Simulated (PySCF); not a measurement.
# LiGe⁻ (triplet): changing the method, part 2 of 2

PySCF 2.14.0; each run moves one setting of the base script, with the edits that it forces. The steps go on from the part before.

### Step 5. Olyp (UKS)

Edit 3 changes functional: none (Hartree–Fock) → olyp; SCF type: UHF → UKS; step after the SCF: eomea → analyze.

input.py

```python
from pyscf import gto, dft

mol = gto.M(
    atom='Li 0 0 0; Ge 0 0 2.927',
    basis='ano-rcc-vdzp',
    charge=-1,
    spin=2,
    verbose=4,
)
mf = dft.UKS(mol, xc='olyp')
mf = mf.sfx2c1e()
mf.kernel()
mf.analyze()
print('orbital energies (hartree):', [e[max(0, n-3):n+3].round(4) for e, n in zip(mf.mo_energy, mol.nelec)])
```

Run with:

```sh
$ OMP_NUM_THREADS=1 python input.py
```

Log:

```text
PySCF version 2.14.0

[INPUT] verbose = 4
[INPUT] num. atoms = 2
[INPUT] num. electrons = 36
[INPUT] charge = -1
[INPUT] spin (= nelec alpha-beta = 2S) = 2
[INPUT] symmetry False subgroup None
[INPUT] Mole.unit = angstrom
[INPUT] Symbol           X                Y                Z      unit          X                Y                Z       unit  Magmom
[INPUT]  1 Li     0.000000000000   0.000000000000   0.000000000000 AA    0.000000000000   0.000000000000   0.000000000000 Bohr   0.0
[INPUT]  2 Ge     0.000000000000   0.000000000000   2.927000000000 AA    0.000000000000   0.000000000000   5.531228366602 Bohr   0.0

nuclear repulsion = 17.3560000848377
number of shells = 6
number of NR pGTOs = 187
number of NR cGTOs = 41
basis = ano-rcc-vdzp
ecp = {}

******** <class 'pyscf.x2c.sfx2c1e.sfX2C1eUKS'> ********
method = sfX2C1eUKS
initial guess = minao
damping factor = 0
level_shift factor = 0
DIIS = <class 'pyscf.scf.diis.CDIIS'>
diis_start_cycle = 1
diis_space = 8
diis_damp = 0
SCF conv_tol = 1e-09
SCF conv_tol_grad = None
SCF max_cycles = 50
direct_scf = True
direct_scf_tol = 1e-13
number electrons alpha = 19  beta = 17
XC library pyscf.dft.libxc version 7.0.0
    S. Lehtola, C. Steigemann, M. J.T. Oliveira, and M. A.L. Marques.,  SoftwareX 7, 1–5 (2018)
XC functionals = olyp
    N. C. Handy and A. J. Cohen.,  Mol. Phys. 99, 403 (2001)
    C. Lee, W. Yang, and R. G. Parr.,  Phys. Rev. B 37, 785 (1988)
    B. Miehlich, A. Savin, H. Stoll, and H. Preuss.,  Chem. Phys. Lett. 157, 200 (1989)
radial grids:
    Treutler-Ahlrichs [JCP 102, 346 (1995); DOI:10.1063/1.469408] (M4) radial grids

becke partition: Becke, JCP 88, 2547 (1988); DOI:10.1063/1.454033
pruning grids: <function nwchem_prune>
grids dens level: 3
symmetrized grids: False
atomic radii adjust function: <function treutler_atomic_radii_adjust>
small_rho_cutoff = 0

******** <class 'pyscf.x2c.sfx2c1e.SpinFreeX2CHelper'> ********
approx = 1e
xuncontract = 1
Set gradient conv threshold to 3.16228e-05
tot grids = 34368
init E= -2106.80408784581
[... the frontier-level lines of each cycle are left out ...]

cycle= 1 E= -2106.77268259211  delta_E= 0.0314  |g|= 0.208  |ddm|= 1.37
cycle= 2 E= -2105.74296852277  delta_E= 1.03  |g|= 0.609  |ddm|= 2.56
cycle= 3 E= -2106.84086728259  delta_E= -1.1  |g|= 0.126  |ddm|= 1.99
cycle= 4 E= -2106.86152727061  delta_E= -0.0207  |g|= 0.0759  |ddm|= 0.291
cycle= 5 E= -2106.86857997259  delta_E= -0.00705  |g|= 0.0508  |ddm|= 0.194
cycle= 6 E= -2106.87513339936  delta_E= -0.00655  |g|= 0.00639  |ddm|= 0.271
cycle= 7 E= -2106.87518464523  delta_E= -5.12e-05  |g|= 0.00433  |ddm|= 0.0414
cycle= 8 E= -2106.8752277583  delta_E= -4.31e-05  |g|= 0.00106  |ddm|= 0.0197
cycle= 9 E= -2106.87523041918  delta_E= -2.66e-06  |g|= 0.000419  |ddm|= 0.00693
cycle= 10 E= -2106.87523087848  delta_E= -4.59e-07  |g|= 6.66e-05  |ddm|= 0.00203
cycle= 11 E= -2106.87523088224  delta_E= -3.76e-09  |g|= 1.86e-05  |ddm|= 0.0002
cycle= 12 E= -2106.87523088341  delta_E= -1.17e-09  |g|= 2.95e-06  |ddm|= 0.000162
cycle= 13 E= -2106.87523088343  delta_E= -2.09e-11  |g|= 1.71e-07  |ddm|= 1.76e-05
Extra cycle  E= -2106.87523088343  delta_E= -1.82e-12  |g|= 1.86e-07  |ddm|= 1.81e-06
converged SCF energy = -2106.87523088343  <S^2> = 2.5941972  2S+1 = 3.3729495
**** SCF Summaries ****
Total Energy =                       -2106.875230883427776
Nuclear Repulsion Energy =              17.356000084837721
One-electron Energy =                -2976.201436466515588
Two-electron Energy =                  851.970205498249697
Two-electron Coulomb Energy =          934.886099792978484
DFT Exchange-Correlation Energy =      -82.915894294728773
**** MO energy ****
                             alpha | beta                alpha | beta
MO #1   energy= -402.086626607156  | -402.084752946784  occ= 1 | 1
MO #2   energy= -50.1779036526597  | -50.1774976850368  occ= 1 | 1
MO #3   energy= -43.8382417987236  | -43.8368487901138  occ= 1 | 1
MO #4   energy= -43.8381127046377  | -43.8365145605887  occ= 1 | 1
MO #5   energy= -43.8381127046186  | -43.8365145605697  occ= 1 | 1
MO #6   energy= -5.92685001035011  | -5.92541832128587  occ= 1 | 1
MO #7   energy= -3.98568424307362  | -3.98434725314624  occ= 1 | 1
MO #8   energy= -3.98533419875615  | -3.98366952294725  occ= 1 | 1
MO #9   energy= -3.98533419874181  | -3.98366952293274  occ= 1 | 1
MO #10  energy= -1.68165392169139  | -1.68383434627621  occ= 1 | 1
MO #11  energy= -0.815585065391182 | -0.812237680953514 occ= 1 | 1
MO #12  energy= -0.815381848757865 | -0.811905793255243 occ= 1 | 1
MO #13  energy= -0.815381848741129 | -0.811905793238862 occ= 1 | 1
MO #14  energy= -0.815165261757887 | -0.811220573631713 occ= 1 | 1
MO #15  energy= -0.815140567659248 | -0.811195664012361 occ= 1 | 1
MO #16  energy= -0.213599197124298 | -0.145940774243543 occ= 1 | 1
MO #17  energy= 0.0326491496175665 | 0.0551565384889474 occ= 1 | 1
MO #18  energy= 0.0488158869422471 | 0.101166405638437  occ= 1 | 0
MO #19  energy= 0.0488158869490847 | 0.101166405653101  occ= 1 | 0
MO #20  energy= 0.105319521713762  | 0.102167922139734  occ= 0 | 0
MO #21  energy= 0.145308055413062  | 0.148439233980149  occ= 0 | 0
MO #22  energy= 0.145308055423024  | 0.148439233991362  occ= 0 | 0
MO #23  energy= 0.193182364705252  | 0.199907653172799  occ= 0 | 0
MO #24  energy= 0.318968974856049  | 0.305049722631599  occ= 0 | 0
MO #25  energy= 0.318968998469275  | 0.305050449812324  occ= 0 | 0
MO #26  energy= 0.350168231257498  | 0.348683313496286  occ= 0 | 0
MO #27  energy= 0.350168231275697  | 0.348683313509524  occ= 0 | 0
MO #28  energy= 0.370681937446705  | 0.368272076460064  occ= 0 | 0
MO #29  energy= 0.562618278078377  | 0.588918260797315  occ= 0 | 0
MO #30  energy= 0.6676100091895    | 0.6898974234402    occ= 0 | 0
MO #31  energy= 0.667610009237857  | 0.689897423484483  occ= 0 | 0
MO #32  energy= 0.805541957483142  | 0.838270571414037  occ= 0 | 0
MO #33  energy= 1.3535127482404    | 1.35435446424681   occ= 0 | 0
MO #34  energy= 1.35351274825156   | 1.3543544642578    occ= 0 | 0
MO #35  energy= 1.43207878319402   | 1.43563133066302   occ= 0 | 0
MO #36  energy= 1.95651340783894   | 1.99887450540882   occ= 0 | 0
MO #37  energy= 1.95652489574448   | 1.99888126849475   occ= 0 | 0
MO #38  energy= 2.03385622927259   | 2.06933568278704   occ= 0 | 0
MO #39  energy= 2.03385622927872   | 2.06933568279188   occ= 0 | 0
MO #40  energy= 2.1510044915244    | 2.17777983503679   occ= 0 | 0
MO #41  energy= 2.33206696240703   | 2.33850663430836   occ= 0 | 0

To work with the spin densities directly, `use mulliken_meta_spin()` only printing them here.

 ** Mulliken spin pop alpha/beta on meta-lowdin orthogonal AOs **
 ** Mulliken Spin Density (per AO)  **
spin_pop of  0 Li 1s       -0.00030
spin_pop of  0 Li 2s       -0.61282
spin_pop of  0 Li 3s        0.00004
spin_pop of  0 Li 2px       0.04215
spin_pop of  0 Li 2py       0.04215
spin_pop of  0 Li 2pz      -0.05904
spin_pop of  0 Li 3px       0.00000
spin_pop of  0 Li 3py       0.00000
spin_pop of  0 Li 3pz       0.00052
spin_pop of  0 Li 3dxy      0.00000
spin_pop of  0 Li 3dyz      0.00193
spin_pop of  0 Li 3dz^2    -0.00403
spin_pop of  0 Li 3dxz      0.00193
spin_pop of  0 Li 3dx2-y2    0.00000
spin_pop of  1 Ge 1s       -0.00000
spin_pop of  1 Ge 2s       -0.00000
spin_pop of  1 Ge 3s        0.00000
spin_pop of  1 Ge 4s       -0.01208
spin_pop of  1 Ge 5s       -0.01314
spin_pop of  1 Ge 2px       0.00000
spin_pop of  1 Ge 2py       0.00000
spin_pop of  1 Ge 2pz       0.00000
spin_pop of  1 Ge 3px       0.00001
spin_pop of  1 Ge 3py       0.00001
spin_pop of  1 Ge 3pz       0.00001
spin_pop of  1 Ge 4px       0.94652
spin_pop of  1 Ge 4py       0.94652
spin_pop of  1 Ge 4pz       0.69906
spin_pop of  1 Ge 5px       0.00923
spin_pop of  1 Ge 5py       0.00923
spin_pop of  1 Ge 5pz       0.00193
spin_pop of  1 Ge 3dxy     -0.00000
spin_pop of  1 Ge 3dyz     -0.00001
spin_pop of  1 Ge 3dz^2    -0.00004
spin_pop of  1 Ge 3dxz     -0.00001
spin_pop of  1 Ge 3dx2-y2   -0.00000
spin_pop of  1 Ge 4dxy      0.00000
spin_pop of  1 Ge 4dyz      0.00018
spin_pop of  1 Ge 4dz^2    -0.00011
spin_pop of  1 Ge 4dxz      0.00018
spin_pop of  1 Ge 4dx2-y2    0.00000
 ** Mulliken Spin Density (per atom)  **
spin density of  0 Li =     -0.58746
spin density of  1 Ge =      2.58746
 ** Mulliken pop alpha/beta on meta-lowdin orthogonal AOs **
 ** Mulliken pop       alpha | beta **
pop of  0 Li 1s        0.99962 | 0.99993
pop of  0 Li 2s        0.22758 | 0.84040
pop of  0 Li 3s        0.00019 | 0.00015
pop of  0 Li 2px       0.04216 | 0.00000
pop of  0 Li 2py       0.04216 | 0.00000
pop of  0 Li 2pz       0.01026 | 0.06931
pop of  0 Li 3px       0.00000 | 0.00000
pop of  0 Li 3py       0.00000 | 0.00000
pop of  0 Li 3pz       0.00057 | 0.00005
pop of  0 Li 3dxy      0.00000 | 0.00000
pop of  0 Li 3dyz      0.00194 | 0.00001
pop of  0 Li 3dz^2     0.00075 | 0.00478
pop of  0 Li 3dxz      0.00194 | 0.00001
pop of  0 Li 3dx2-y2    0.00000 | 0.00000
pop of  1 Ge 1s        1.00000 | 1.00000
pop of  1 Ge 2s        1.00000 | 1.00000
pop of  1 Ge 3s        0.99997 | 0.99997
pop of  1 Ge 4s        0.97568 | 0.98776
pop of  1 Ge 5s        0.00038 | 0.01351
pop of  1 Ge 2px       1.00000 | 1.00000
pop of  1 Ge 2py       1.00000 | 1.00000
pop of  1 Ge 2pz       1.00000 | 1.00000
pop of  1 Ge 3px       0.99999 | 0.99998
pop of  1 Ge 3py       0.99999 | 0.99998
pop of  1 Ge 3pz       0.99999 | 0.99999
pop of  1 Ge 4px       0.94653 | 0.00001
pop of  1 Ge 4py       0.94653 | 0.00001
pop of  1 Ge 4pz       0.78148 | 0.08243
pop of  1 Ge 5px       0.00923 | 0.00000
pop of  1 Ge 5py       0.00923 | 0.00000
pop of  1 Ge 5pz       0.00347 | 0.00153
pop of  1 Ge 3dxy      0.99999 | 1.00000
pop of  1 Ge 3dyz      0.99997 | 0.99998
pop of  1 Ge 3dz^2     0.99992 | 0.99996
pop of  1 Ge 3dxz      0.99997 | 0.99998
pop of  1 Ge 3dx2-y2    0.99999 | 1.00000
pop of  1 Ge 4dxy      0.00000 | 0.00000
pop of  1 Ge 4dyz      0.00018 | 0.00000
pop of  1 Ge 4dz^2     0.00013 | 0.00025
pop of  1 Ge 4dxz      0.00018 | 0.00000
pop of  1 Ge 4dx2-y2    0.00000 | 0.00000
In total            19.00000 | 17.00000
 ** Mulliken atomic charges   ( Nelec_alpha | Nelec_beta ) **
charge of  0Li =     -0.24182  (     1.32718      1.91464 )
charge of  1Ge =     -0.75818  (    17.67282     15.08536 )
Dipole moment(X, Y, Z, Debye): -0.00000, -0.00000, -6.76658
orbital energies (hartree): [array([0.0326, 0.0488, 0.0488, 0.1053, 0.1453, 0.1453]), array([-0.8112, -0.1459,  0.0552,  0.1012,  0.1012,  0.1022])]
```

Run time: 4.5 s. Hardware: 1 thread of Arm Neoverse V2, shared host.

Outcome: E(SCF) = -2106.875231 Eh, 13 cycles, ⟨S²⟩ = 2.594.

⟨S²⟩ = 2.59 against 2.00 for a pure state: the determinant is spin-contaminated.

### Step 6. X3lyp (UKS)

Edit 4 changes functional: none (Hartree–Fock) → x3lyp; SCF type: UHF → UKS; step after the SCF: eomea → analyze.

input.py

```python
from pyscf import gto, dft

mol = gto.M(
    atom='Li 0 0 0; Ge 0 0 2.927',
    basis='ano-rcc-vdzp',
    charge=-1,
    spin=2,
    verbose=4,
)
mf = dft.UKS(mol, xc='x3lyp')
mf = mf.sfx2c1e()
mf.kernel()
mf.analyze()
print('orbital energies (hartree):', [e[max(0, n-3):n+3].round(4) for e, n in zip(mf.mo_energy, mol.nelec)])
```

Run with:

```sh
$ OMP_NUM_THREADS=1 python input.py
```

Log:

```text
PySCF version 2.14.0

[INPUT] verbose = 4
[INPUT] num. atoms = 2
[INPUT] num. electrons = 36
[INPUT] charge = -1
[INPUT] spin (= nelec alpha-beta = 2S) = 2
[INPUT] symmetry False subgroup None
[INPUT] Mole.unit = angstrom
[INPUT] Symbol           X                Y                Z      unit          X                Y                Z       unit  Magmom
[INPUT]  1 Li     0.000000000000   0.000000000000   0.000000000000 AA    0.000000000000   0.000000000000   0.000000000000 Bohr   0.0
[INPUT]  2 Ge     0.000000000000   0.000000000000   2.927000000000 AA    0.000000000000   0.000000000000   5.531228366602 Bohr   0.0

nuclear repulsion = 17.3560000848377
number of shells = 6
number of NR pGTOs = 187
number of NR cGTOs = 41
basis = ano-rcc-vdzp
ecp = {}

******** <class 'pyscf.x2c.sfx2c1e.sfX2C1eUKS'> ********
method = sfX2C1eUKS
initial guess = minao
damping factor = 0
level_shift factor = 0
DIIS = <class 'pyscf.scf.diis.CDIIS'>
diis_start_cycle = 1
diis_space = 8
diis_damp = 0
SCF conv_tol = 1e-09
SCF conv_tol_grad = None
SCF max_cycles = 50
direct_scf = True
direct_scf_tol = 1e-13
number electrons alpha = 19  beta = 17
XC library pyscf.dft.libxc version 7.0.0
    S. Lehtola, C. Steigemann, M. J.T. Oliveira, and M. A.L. Marques.,  SoftwareX 7, 1–5 (2018)
XC functionals = x3lyp
    X. Xu and W. A. Goddard.,  Proc. Natl. Acad. Sci. U. S. A. 101, 2673 (2004)
radial grids:
    Treutler-Ahlrichs [JCP 102, 346 (1995); DOI:10.1063/1.469408] (M4) radial grids

becke partition: Becke, JCP 88, 2547 (1988); DOI:10.1063/1.454033
pruning grids: <function nwchem_prune>
grids dens level: 3
symmetrized grids: False
atomic radii adjust function: <function treutler_atomic_radii_adjust>
small_rho_cutoff = 0

******** <class 'pyscf.x2c.sfx2c1e.SpinFreeX2CHelper'> ********
approx = 1e
xuncontract = 1
Set gradient conv threshold to 3.16228e-05
tot grids = 34368
init E= -2106.13340840089
[... the frontier-level lines of each cycle are left out ...]

cycle= 1 E= -2106.16762278321  delta_E= -0.0342  |g|= 0.187  |ddm|= 1.35
cycle= 2 E= -2105.56775338897  delta_E=  0.6  |g|= 0.512  |ddm|= 2.13
cycle= 3 E= -2106.23201683307  delta_E= -0.664  |g|= 0.0771  |ddm|= 1.71
cycle= 4 E= -2106.23332051112  delta_E= -0.0013  |g|= 0.045  |ddm|= 0.162
cycle= 5 E= -2106.23452919953  delta_E= -0.00121  |g|= 0.0276  |ddm|= 0.107
cycle= 6 E= -2106.23596471755  delta_E= -0.00144  |g|= 0.0209  |ddm|= 0.0707
cycle= 7 E= -2106.23792611219  delta_E= -0.00196  |g|= 0.0145  |ddm|= 0.135
cycle= 8 E= -2106.24060954824  delta_E= -0.00268  |g|= 0.0103  |ddm|= 0.284
cycle= 9 E= -2106.24103714955  delta_E= -0.000428  |g|= 0.00408  |ddm|= 0.193
cycle= 10 E= -2106.24116597219  delta_E= -0.000129  |g|= 0.000706  |ddm|= 0.0788
cycle= 11 E= -2106.2411690416  delta_E= -3.07e-06  |g|= 0.000281  |ddm|= 0.00591
cycle= 12 E= -2106.24117029304  delta_E= -1.25e-06  |g|= 6.39e-05  |ddm|= 0.00893
cycle= 13 E= -2106.24117033073  delta_E= -3.77e-08  |g|= 3.92e-05  |ddm|= 0.00265
cycle= 14 E= -2106.24117035872  delta_E= -2.8e-08  |g|= 8.42e-07  |ddm|= 0.00108
cycle= 15 E= -2106.24117035872  delta_E= -2.73e-12  |g|= 3.62e-07  |ddm|= 8.42e-06
Extra cycle  E= -2106.24117035873  delta_E= -2.73e-12  |g|= 2.2e-07  |ddm|= 4.51e-06
converged SCF energy = -2106.24117035873  <S^2> = 2.6175421  2S+1 = 3.3867637
**** SCF Summaries ****
Total Energy =                       -2106.241170358726322
Nuclear Repulsion Energy =              17.356000084837721
One-electron Energy =                -2975.315895769201234
Two-electron Energy =                  851.718725325637024
Two-electron Coulomb Energy =          933.942162932832275
DFT Exchange-Correlation Energy =      -82.223437607195194
**** MO energy ****
                             alpha | beta                alpha | beta
MO #1   energy= -404.022550906788  | -404.020240255105  occ= 1 | 1
MO #2   energy= -50.8019582794281  | -50.8014023271684  occ= 1 | 1
MO #3   energy= -44.347168016269   | -44.345534318704   occ= 1 | 1
MO #4   energy= -44.3471396965501  | -44.3451697970307  occ= 1 | 1
MO #5   energy= -44.3471396965315  | -44.3451697970123  occ= 1 | 1
MO #6   energy= -6.17507128996921  | -6.17111520697723  occ= 1 | 1
MO #7   energy= -4.18394907371581  | -4.179607400533    occ= 1 | 1
MO #8   energy= -4.18387937909992  | -4.17865538708993  occ= 1 | 1
MO #9   energy= -4.18387937908584  | -4.17865538707545  occ= 1 | 1
MO #10  energy= -1.81854354781122  | -1.82276147442446  occ= 1 | 1
MO #11  energy= -0.924727846729209 | -0.919836100041446 occ= 1 | 1
MO #12  energy= -0.924569758980192 | -0.919486530400474 occ= 1 | 1
MO #13  energy= -0.924569758963577 | -0.919486530384234 occ= 1 | 1
MO #14  energy= -0.924372942157774 | -0.918740260805342 occ= 1 | 1
MO #15  energy= -0.924353008559306 | -0.918720174550589 occ= 1 | 1
MO #16  energy= -0.269113781432662 | -0.197127150157236 occ= 1 | 1
MO #17  energy= 0.00614913920471682 | 0.0322036150275062 occ= 1 | 1
MO #18  energy= 0.0216229314765914 | 0.111807519458395  occ= 1 | 0
MO #19  energy= 0.0216229314840261 | 0.112613332161855  occ= 1 | 0
MO #20  energy= 0.117762244773405  | 0.112613332176417  occ= 0 | 0
MO #21  energy= 0.157199061928312  | 0.162180516403398  occ= 0 | 0
MO #22  energy= 0.157199061934431  | 0.162180516415345  occ= 0 | 0
MO #23  energy= 0.209493146885105  | 0.216927962670779  occ= 0 | 0
MO #24  energy= 0.331930146098792  | 0.324920656025945  occ= 0 | 0
MO #25  energy= 0.331930224232303  | 0.324920663693029  occ= 0 | 0
MO #26  energy= 0.367552958188185  | 0.3690769170724    occ= 0 | 0
MO #27  energy= 0.367552958205746  | 0.369076917086269  occ= 0 | 0
MO #28  energy= 0.389830517930729  | 0.39107785595521   occ= 0 | 0
MO #29  energy= 0.59569305355385   | 0.619407571254544  occ= 0 | 0
MO #30  energy= 0.703371080411962  | 0.729077776402941  occ= 0 | 0
MO #31  energy= 0.703371080461017  | 0.729077776448342  occ= 0 | 0
MO #32  energy= 0.849646335368049  | 0.874563177235783  occ= 0 | 0
MO #33  energy= 1.40651936159528   | 1.40437787251088   occ= 0 | 0
MO #34  energy= 1.40651936160733   | 1.40437787252186   occ= 0 | 0
MO #35  energy= 1.4903456298487    | 1.48363668698285   occ= 0 | 0
MO #36  energy= 2.0492805222755    | 2.08542577080402   occ= 0 | 0
MO #37  energy= 2.049287482416     | 2.08543453519184   occ= 0 | 0
MO #38  energy= 2.1285725291267    | 2.15891725689871   occ= 0 | 0
MO #39  energy= 2.12857252913301   | 2.15891725690305   occ= 0 | 0
MO #40  energy= 2.24427566300099   | 2.26569183893987   occ= 0 | 0
MO #41  energy= 2.40302602276829   | 2.4049547995089    occ= 0 | 0

To work with the spin densities directly, `use mulliken_meta_spin()` only printing them here.

 ** Mulliken spin pop alpha/beta on meta-lowdin orthogonal AOs **
 ** Mulliken Spin Density (per AO)  **
spin_pop of  0 Li 1s       -0.00026
spin_pop of  0 Li 2s       -0.62875
spin_pop of  0 Li 3s        0.00006
spin_pop of  0 Li 2px       0.03946
spin_pop of  0 Li 2py       0.03946
spin_pop of  0 Li 2pz      -0.05503
spin_pop of  0 Li 3px       0.00001
spin_pop of  0 Li 3py       0.00001
spin_pop of  0 Li 3pz       0.00055
spin_pop of  0 Li 3dxy      0.00000
spin_pop of  0 Li 3dyz      0.00216
spin_pop of  0 Li 3dz^2    -0.00432
spin_pop of  0 Li 3dxz      0.00216
spin_pop of  0 Li 3dx2-y2    0.00000
spin_pop of  1 Ge 1s       -0.00000
spin_pop of  1 Ge 2s       -0.00000
spin_pop of  1 Ge 3s        0.00000
spin_pop of  1 Ge 4s       -0.01615
spin_pop of  1 Ge 5s       -0.01260
spin_pop of  1 Ge 2px       0.00000
spin_pop of  1 Ge 2py       0.00000
spin_pop of  1 Ge 2pz       0.00000
spin_pop of  1 Ge 3px       0.00002
spin_pop of  1 Ge 3py       0.00002
spin_pop of  1 Ge 3pz       0.00001
spin_pop of  1 Ge 4px       0.94917
spin_pop of  1 Ge 4py       0.94917
spin_pop of  1 Ge 4pz       0.71448
spin_pop of  1 Ge 5px       0.00901
spin_pop of  1 Ge 5py       0.00901
spin_pop of  1 Ge 5pz       0.00209
spin_pop of  1 Ge 3dxy     -0.00003
spin_pop of  1 Ge 3dyz     -0.00004
spin_pop of  1 Ge 3dz^2    -0.00005
spin_pop of  1 Ge 3dxz     -0.00004
spin_pop of  1 Ge 3dx2-y2   -0.00003
spin_pop of  1 Ge 4dxy      0.00003
spin_pop of  1 Ge 4dyz      0.00021
spin_pop of  1 Ge 4dz^2    -0.00003
spin_pop of  1 Ge 4dxz      0.00021
spin_pop of  1 Ge 4dx2-y2    0.00003
 ** Mulliken Spin Density (per atom)  **
spin density of  0 Li =     -0.60449
spin density of  1 Ge =      2.60449
 ** Mulliken pop alpha/beta on meta-lowdin orthogonal AOs **
 ** Mulliken pop       alpha | beta **
pop of  0 Li 1s        0.99968 | 0.99994
pop of  0 Li 2s        0.21748 | 0.84622
pop of  0 Li 3s        0.00017 | 0.00012
pop of  0 Li 2px       0.03946 | 0.00000
pop of  0 Li 2py       0.03946 | 0.00000
pop of  0 Li 2pz       0.01182 | 0.06686
pop of  0 Li 3px       0.00001 | 0.00000
pop of  0 Li 3py       0.00001 | 0.00000
pop of  0 Li 3pz       0.00058 | 0.00004
pop of  0 Li 3dxy      0.00000 | 0.00000
pop of  0 Li 3dyz      0.00217 | 0.00001
pop of  0 Li 3dz^2     0.00084 | 0.00516
pop of  0 Li 3dxz      0.00217 | 0.00001
pop of  0 Li 3dx2-y2    0.00000 | 0.00000
pop of  1 Ge 1s        1.00000 | 1.00000
pop of  1 Ge 2s        1.00000 | 1.00000
pop of  1 Ge 3s        0.99997 | 0.99997
pop of  1 Ge 4s        0.97377 | 0.98993
pop of  1 Ge 5s        0.00035 | 0.01295
pop of  1 Ge 2px       1.00000 | 1.00000
pop of  1 Ge 2py       1.00000 | 1.00000
pop of  1 Ge 2pz       1.00000 | 1.00000
pop of  1 Ge 3px       0.99999 | 0.99997
pop of  1 Ge 3py       0.99999 | 0.99997
pop of  1 Ge 3pz       0.99999 | 0.99997
pop of  1 Ge 4px       0.94919 | 0.00002
pop of  1 Ge 4py       0.94919 | 0.00002
pop of  1 Ge 4pz       0.79176 | 0.07728
pop of  1 Ge 5px       0.00902 | 0.00001
pop of  1 Ge 5py       0.00902 | 0.00001
pop of  1 Ge 5pz       0.00349 | 0.00140
pop of  1 Ge 3dxy      0.99997 | 0.99999
pop of  1 Ge 3dyz      0.99994 | 0.99998
pop of  1 Ge 3dz^2     0.99990 | 0.99996
pop of  1 Ge 3dxz      0.99994 | 0.99998
pop of  1 Ge 3dx2-y2    0.99997 | 0.99999
pop of  1 Ge 4dxy      0.00003 | 0.00001
pop of  1 Ge 4dyz      0.00021 | 0.00001
pop of  1 Ge 4dz^2     0.00019 | 0.00022
pop of  1 Ge 4dxz      0.00021 | 0.00001
pop of  1 Ge 4dx2-y2    0.00003 | 0.00001
In total            19.00000 | 17.00000
 ** Mulliken atomic charges   ( Nelec_alpha | Nelec_beta ) **
charge of  0Li =     -0.23221  (     1.31386      1.91835 )
charge of  1Ge =     -0.76779  (    17.68614     15.08165 )
Dipole moment(X, Y, Z, Debye): -0.00000, -0.00000, -6.91068
orbital energies (hartree): [array([0.0061, 0.0216, 0.0216, 0.1178, 0.1572, 0.1572]), array([-0.9187, -0.1971,  0.0322,  0.1118,  0.1126,  0.1126])]
```

It took 5.1 s on 1 thread of Arm Neoverse V2, shared host.

Result: E(SCF) = -2106.241170 Eh, 15 cycles, ⟨S²⟩ = 2.618.

⟨S²⟩ = 2.62 against 2.00 for a pure state: the determinant is spin-contaminated.

### Step 7. All runs together

The summary covers parts 1 to 2.

```tsv
run	E(SCF) (hartree)	from base (eV)	cycles	gap, α spin (eV)	after the SCF
base	-2104.508293	0	13	5.10	CCSD correlation -6.925 eV, core frozen, first root 4.90 eV
stability test	-2104.508293	0.0000	13	5.10	unstable: internal, UHF/UKS -> GHF/GKS
RHF	-2104.507820	+0.0129	10	n/a	CCSD correlation -6.954 eV, core frozen, first root 4.89 eV
olyp (UKS)	-2106.875231	not comparable	13	1.54	n/a
x3lyp (UKS)	-2106.241170	not comparable	15	2.62	n/a
```

Wall time on 1 thread of Arm Neoverse V2, shared host, start-up included: base 6.7 s; stability test 3 s; RHF 6.9 s; olyp (UKS) 4.5 s; x3lyp (UKS) 5.1 s.

**Reading.** The α-spin gap between the frontier levels is 1.5 eV with olyp (0 % exact exchange) and 2.6 eV with x3lyp (22 %): exact exchange opens it. A lower total energy from another functional means nothing by itself.
